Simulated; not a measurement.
**Molecular dynamics of ScPt**

input.yaml

```yaml
crystal:
  lattice:
    - [6.578866, 0.0, 0.0]
    - [0.0, 6.578866, 0.0]
    - [0.0, 0.0, 6.578866]
  atoms:
    - { symbol: Sc, position: [0.25, 0.25, 0.25] }
    - { symbol: Pt, position: [0.0, 0.0, 0.0] }
    - { symbol: Sc, position: [0.25, 0.25, 0.75] }
    - { symbol: Pt, position: [0.0, 0.0, 0.5] }
    - { symbol: Sc, position: [0.25, 0.75, 0.25] }
    - { symbol: Pt, position: [0.0, 0.5, 0.0] }
    - { symbol: Sc, position: [0.25, 0.75, 0.75] }
    - { symbol: Pt, position: [0.0, 0.5, 0.5] }
    - { symbol: Sc, position: [0.75, 0.25, 0.25] }
    - { symbol: Pt, position: [0.5, 0.0, 0.0] }
    - { symbol: Sc, position: [0.75, 0.25, 0.75] }
    - { symbol: Pt, position: [0.5, 0.0, 0.5] }
    - { symbol: Sc, position: [0.75, 0.75, 0.25] }
    - { symbol: Pt, position: [0.5, 0.5, 0.0] }
    - { symbol: Sc, position: [0.75, 0.75, 0.75] }
    - { symbol: Pt, position: [0.5, 0.5, 0.5] }
basis:
  ecutwfc: 420.0
kpoints:
  mp_grid: { grid: [2, 2, 2] }
hamiltonian:
  xc: pbe
  dispersion: d3bj
scf:
  occupations: { method: fermi_dirac, width: 0.24 }
  lower_state_search: "off"
md:
  timestep: 2
  n_steps: 370
  ensemble: nvt_langevin
  temperature: 300.0
  initial_velocities: maxwell_boltzmann
  seed: 185513
  friction: 0.02
  temperature_schedule: [{ n_steps: 370, end_temperature: 2800.0 }]
```

Command:

```bash
$ dft run input.yaml --threads 2 --pin off --max-ram 5120MiB --backend cpu --events-out ev --progress --plain --runs-dir out
```

It starts from a structure without forces on its atoms.

Output, in part (step lines):

```
md step     0: t =     0.00 fs  T =   281.2 K (target 300.0 K)  F+E_penalty+E_count = -117300.42703960 eV  E_kin = 0.581670 eV  (6 SCF iters)
[... lines left out ...]
```

The steps, from the saved trajectory:

| time (fs) | T (K) | potential energy less start (eV) |
| --- | --- | --- |
| 0 | 281 | 0.000 |
| 24 | 248 | 0.194 |
| 48 | 252 | 0.388 |
| 72 | 317 | 0.595 |
| 96 | 514 | 0.476 |
| 120 | 403 | 0.537 |
| 144 | 444 | 0.744 |
| 168 | 601 | 0.863 |
| 192 | 628 | 0.944 |
| 216 | 594 | 0.867 |
| 240 | 787 | 0.986 |
| 264 | 754 | 1.196 |
| 288 | 1047 | 1.028 |
| 312 | 942 | 1.248 |
| 336 | 850 | 1.240 |
| 360 | 1717 | 2.134 |
| 384 | 1408 | 2.670 |
| 408 | 1326 | 2.912 |
| 432 | 1611 | 2.635 |
| 456 | 2208 | 3.189 |
| 480 | 2649 | 2.833 |
| 504 | 1951 | 2.928 |
| 528 | 1893 | 3.532 |
| 552 | 1279 | 4.296 |
| 576 | 1825 | 3.942 |
| 600 | 2040 | 3.542 |
| 624 | 2205 | 2.585 |
| 648 | 1892 | 3.484 |
| 672 | 2154 | 4.294 |
| 696 | 2228 | 4.166 |
| 720 | 3966 | 3.454 |

The run went to its last step. The schedule's set-point averaged 2175 K over the second half and the system 2106 K. A run of 0.74 ps of so small a system gives no equilibrium averages. Limits of this set-up: coarse k mesh.

Mean squared displacements from the first frame to the last, about the centre of mass: Sc 0.10 Å², Pt 0.16 Å².

Last frame:

```xyz
16
Lattice="6.5789 0.0000 0.0000 0.0000 6.5789 0.0000 0.0000 0.0000 6.5789" Properties=species:S:1:pos:R:3
Sc 1.404 1.526 1.399
Pt -0.426 -0.275 0.298
Sc 1.659 1.745 4.976
Pt 0.102 -0.296 3.207
Sc 1.618 5.270 1.620
Pt 0.101 3.320 -0.204
Sc 1.992 5.191 4.993
Pt 0.564 3.274 3.093
Sc 5.046 1.776 1.546
Pt 3.267 0.474 -0.077
Sc 5.283 1.682 4.718
Pt 3.388 0.092 3.299
Sc 4.556 4.929 1.593
Pt 3.276 3.666 -0.081
Sc 4.839 5.204 4.785
Pt 3.365 3.315 2.905
```

Run time: 42 min on 2 threads of Intel(R) Xeon(R) Platinum 8488C (Sapphire Rapids), on a shared host, peak memory 1.2 GiB.
